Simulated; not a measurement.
# SiH2MeBr (CH5BrSi): single points with varied inputs

How do the results and run time of SiH2MeBr (CH5BrSi) respond when the settings are drawn wide?

The runs use an electronic-structure code, Gaussian basis; the settings change from run to run.

## (1) The geometry

An earlier r2SCAN-D4 in a triple-zeta def2 set relaxation fixed the geometry.

8 atoms, charge 0, spin multiplicity 1.

Atoms are counted from 1 here; the program's logs count them from 0.

Bond lengths: Si1–H2 1.482 Å, Si1–H3 1.482 Å, Si1–C4 1.858 Å, Si1–Br8 2.233 Å, C4–H5 1.094 Å, C4–H6 1.092 Å, C4–H7 1.092 Å. Angles: H2–Si1–H3 109.5°, H2–Si1–C4 111.7°, H2–Si1–Br8 107.1°, H3–Si1–C4 111.7°, H3–Si1–Br8 107.0°, C4–Si1–Br8 109.7°, Si1–C4–H5 110.0°, Si1–C4–H6 110.8°, Si1–C4–H7 110.8°, H5–C4–H6 108.4°, H5–C4–H7 108.4°, H6–C4–H7 108.3°.

## (2) revPBE0/def2-TZVP

This run has atoms shaken by 0.08 Å, a point charge of 2.00 e beside it, D3(BJ) with three-body dispersion.

in.yaml reads:

```yaml
crystal:
  periodic: [false, false, false]
  atoms:
    - {symbol: Si, position_ang: [0.437313, -0.568834, 0.313298]}
    - {symbol: H, position_ang: [0.498573, -0.604301, 1.881372]}
    - {symbol: H, position_ang: [1.677973, -0.793242, -0.165579]}
    - {symbol: C, position_ang: [-0.545779, 0.809001, -0.350301]}
    - {symbol: H, position_ang: [-0.062108, 1.711685, 0.050528]}
    - {symbol: H, position_ang: [-1.297804, 0.920989, 0.002725]}
    - {symbol: H, position_ang: [-0.386478, 1.042146, -1.425062]}
    - {symbol: Br, position_ang: [-0.573753, -2.497036, -0.456704]}
basis:
  gaussian: {orbitals: def2-TZVP, point_charges: [{charge: 2.00, position_ang: [6.473, 0.378, 0.992]}]}
hamiltonian: {xc: {name: revPBE0}, dispersion: d3bjatm}
scf: {omitted_lower_state_checks: [starts]}
output: {forces: true}
```

Started as:

```
dft run in.yaml --threads 4 --pin off --events-out ev --progress --plain --max-ram 3916MiB
```

What it wrote, shortened:

```text
Functional definition: revPBE0
  name "revPBE0"
  cite "Zhang & Yang, Phys. Rev. Lett. 80, 890 (1998) doi:10.1103/PhysRevLett.80.890"
  cite "Adamo & Barone, J. Chem. Phys. 110, 6158 (1999) doi:10.1063/1.478522"
  cite "Perdew, Burke & Ernzerhof, Phys. Rev. Lett. 77, 3865 (1996) doi:10.1103/PhysRevLett.77.3865"
[...]
1081 factors; their error is unknown
[...]
mean field -79035.71194798 eV, -2904.5088417587 hartree, gradient 3.2e-5 eV, S^2 0.000000; 0 other end points of the search recorded, 0 dependent functions left out
[...]
reference -79035.71198394 eV, -2904.5088430800 hartree; 30, 30 occupied and 116, 116 virtual orbitals, 1081 factors
Total energy: -79036.06977638 eV, -2904.5219917099 hartree
Atom 0 at     0.437313    -0.568834     0.313298 Å, force    -3.890617    -1.722311     1.850554 eV/Å
Atom 1 at     0.498573    -0.604301     1.881372 Å, force    -0.024081     0.127276    -1.234508 eV/Å
Atom 2 at     1.677973    -0.793242    -0.165579 Å, force     3.347459     0.039297    -1.175215 eV/Å
Atom 3 at    -0.545779     0.809001    -0.350301 Å, force    17.682370    -0.103447    -7.615463 eV/Å
Atom 4 at    -0.062108     1.711685     0.050528 Å, force     0.549459     0.167378     0.295951 eV/Å
Atom 5 at    -1.297804     0.920989     0.002725 Å, force   -17.282216     1.616379     6.888802 eV/Å
Atom 6 at    -0.386478     1.042146    -1.425062 Å, force    -0.818424    -0.805389     0.474294 eV/Å
Atom 7 at    -0.573753    -2.497036    -0.456704 Å, force     0.465266     0.733291     0.522325 eV/Å
Dipole moment:    -0.194008     0.506075    -0.025318 e Å
Checks for a lower state left out: starts
```

Run time: 1.9 s. Hardware: 4 threads of Arm Neoverse V2, shared host.

Largest force 19.253 eV/Å, dipole 2.61 D.

## (3) B3LYP5/STO-3G

Set apart from the defaults: high accuracy.

in.yaml reads:

```yaml
crystal:
  periodic: [false, false, false]
  atoms:
    - {symbol: Si, position_ang: [0.461497, -0.626799, 0.334578]}
    - {symbol: H, position_ang: [0.449914, -0.682621, 1.815678]}
    - {symbol: H, position_ang: [1.860260, -0.692180, -0.151253]}
    - {symbol: C, position_ang: [-0.416045, 0.881475, -0.302428]}
    - {symbol: H, position_ang: [0.071794, 1.785667, 0.072996]}
    - {symbol: H, position_ang: [-1.457739, 0.890955, 0.024783]}
    - {symbol: H, position_ang: [-0.398450, 0.908137, -1.393832]}
    - {symbol: Br, position_ang: [-0.571231, -2.464633, -0.400512]}
basis:
  gaussian: {orbitals: STO-3G}
hamiltonian: {xc: {name: B3LYP5}}
accuracy: high
scf: {omitted_lower_state_checks: [starts]}
```

The command is unchanged.

What it wrote, shortened:

```text
Functional definition: B3LYP5
  name "B3LYP5"
  cite "Stephens, Devlin, Chabalowski & Frisch, J. Phys. Chem. 98, 11623 (1994) doi:10.1021/j100096a001"
  cite "Becke, Phys. Rev. A 38, 3098 (1988) doi:10.1103/PhysRevA.38.3098"
  cite "Lee, Yang & Parr, Phys. Rev. B 37, 785 (1988) doi:10.1103/PhysRevB.37.785"
  cite "Vosko, Wilk & Nusair, Can. J. Phys. 58, 1200 (1980) doi:10.1139/p80-159"
[...]
610 factors; integrals over basis functions are off by at most 5.0e-8 eV
[...]
mean field -78167.30614468 eV, -2872.5955171138 hartree, gradient 1.0e-8 eV, S^2 0.000000; 0 other end points of the search recorded, 0 dependent functions left out
reference -78167.30617665 eV, -2872.5955182888 hartree; 30, 30 occupied and 7, 7 virtual orbitals, 610 factors
Total energy: -78167.30617665 eV, -2872.5955182888 hartree
Checks for a lower state left out: starts
```

It took 0.8 s on 4 threads of Arm Neoverse V2, shared host.

## (4) B3LYP/STO-3G

Options: unrestricted orbitals, a grid of angular degree 11, D3(BJ) dispersion.

Changes to in.yaml since step 3:

```diff
@@ -12,5 +12,5 @@
 basis:
-  gaussian: {orbitals: STO-3G}
-hamiltonian: {xc: {name: B3LYP5}}
-accuracy: high
+  gaussian: {orbitals: STO-3G, final_grid: {core_spheres: 5, valence_spheres: 4, degree: 11}}
+magnetization: {spin_polarized: true, initial_magnetization: 0}
+hamiltonian: {xc: {name: B3LYP}, dispersion: d3bj}
 scf: {omitted_lower_state_checks: [starts]}
```

The command is unchanged.

What it wrote, shortened:

```text
Functional definition: B3LYP
  name "B3LYP"
  cite "Stephens, Devlin, Chabalowski & Frisch, J. Phys. Chem. 98, 11623 (1994) doi:10.1021/j100096a001"
  cite "Becke, Phys. Rev. A 38, 3098 (1988) doi:10.1103/PhysRevA.38.3098"
  cite "Lee, Yang & Parr, Phys. Rev. B 37, 785 (1988) doi:10.1103/PhysRevB.37.785"
  cite "Vosko, Wilk & Nusair, Can. J. Phys. 58, 1200 (1980) doi:10.1139/p80-159"
[...]
412 factors; integrals over basis functions are off by at most 3.1e-5 eV
[...]
mean field -78173.75477318 eV, -2872.8324998403 hartree, gradient 3.4e-6 eV, S^2 0.000000; 0 other end points of the search recorded, 0 dependent functions left out
reference -78173.75512384 eV, -2872.8325127269 hartree; 30, 30 occupied and 7, 7 virtual orbitals, 412 factors
Total energy: -78174.05977199 eV, -2872.8437083397 hartree
Checks for a lower state left out: starts
```

Run time: 0.25 s. Hardware: 4 threads of Arm Neoverse V2, shared host.

⟨S²⟩ 0.000.

## (5) B97/def2-TZVP

Changes to in.yaml since step 4:

```diff
@@ -12,5 +12,4 @@
 basis:
-  gaussian: {orbitals: STO-3G, final_grid: {core_spheres: 5, valence_spheres: 4, degree: 11}}
-magnetization: {spin_polarized: true, initial_magnetization: 0}
-hamiltonian: {xc: {name: B3LYP}, dispersion: d3bj}
-scf: {omitted_lower_state_checks: [starts]}
+  gaussian: {orbitals: def2-TZVP}
+hamiltonian: {xc: {name: B97}}
+output: {forces: true}
```

Same command.

What it wrote, shortened:

```text
Functional definition: B97
  name "B97"
  cite "Becke, J. Chem. Phys. 107, 8554 (1997) doi:10.1063/1.475007"
[...]
      + integral(e_c_pw_opposite_spin*poly(b97_u_opposite, cos0, cos1, cos2))
1074 factors; their error is unknown
[...]
mean field -79039.99322971 eV, -2904.6661759600 hartree, gradient 2.3e-5 eV, S^2 0.000000; 0 other end points of the search recorded, 0 dependent functions left out
[...]
reference -79039.99325431 eV, -2904.6661768643 hartree; 30, 30 occupied and 116, 116 virtual orbitals, 1074 factors
Total energy: -79039.99325431 eV, -2904.6661768643 hartree
Atom 0 at     0.461497    -0.626799     0.334578 Å, force     0.138221    -0.053221     0.093078 eV/Å
Atom 1 at     0.449914    -0.682621     1.815678 Å, force    -0.000497    -0.000731    -0.002860 eV/Å
Atom 2 at     1.860260    -0.692180    -0.151253 Å, force    -0.000169     0.003397     0.005851 eV/Å
Atom 3 at    -0.416045     0.881475    -0.302428 Å, force    -0.060897     0.097727    -0.041596 eV/Å
Atom 4 at     0.071794     1.785667     0.072996 Å, force     0.023298     0.047685     0.014891 eV/Å
Atom 5 at    -1.457739     0.890955     0.024783 Å, force    -0.044983     0.012121     0.015194 eV/Å
Atom 6 at    -0.398450     0.908137    -1.393832 Å, force    -0.002284     0.010518    -0.048758 eV/Å
Atom 7 at    -0.571231    -2.464633    -0.400512 Å, force    -0.052690    -0.117497    -0.035800 eV/Å
Dipole moment:     0.052956     0.402152     0.036924 e Å
```

Wall time 3.8 s (4 threads of Arm Neoverse V2, shared host).

Largest force 0.175 eV/Å, dipole 1.96 D.

## (6) The runs in one table

| level | charge | multiplicity | geometry | functions | energy (eV) | time |
| --- | --- | --- | --- | --- | --- | --- |
| revPBE0/def2-TZVP | 0 | 1 | shaken, point charge | 146 | -79036.070 | 1.9 s |
| B3LYP5/STO-3G | 0 | 1 | relaxed | 37 | -78167.306 | 0.8 s |
| B3LYP/STO-3G | 0 | 1 | relaxed | 37 | -78174.060 | 0.25 s |
| B97/def2-TZVP | 0 | 1 | relaxed | 146 | -79039.993 | 3.8 s |

## (7) Outcome

| quantity | value |
| --- | --- |
| runs | 4 |
| quickest | B3LYP/STO-3G, 0.25 s |
| slowest | B97/def2-TZVP, 3.8 s |
| spread of total energies, same state and geometry | 872.7 eV |

In words: B97/def2-TZVP took 15 times as long as B3LYP/STO-3G. The jobs differ in tasks and options as well as level. Total energies at one charge and spin differ by 873 eV between levels, so only differences within one level mean anything. At the r2SCAN-D4/def2-TZVP geometry and in the same state, the sound runs without point charges leave forces up to 0.17 eV/Å (B97/def2-TZVP).
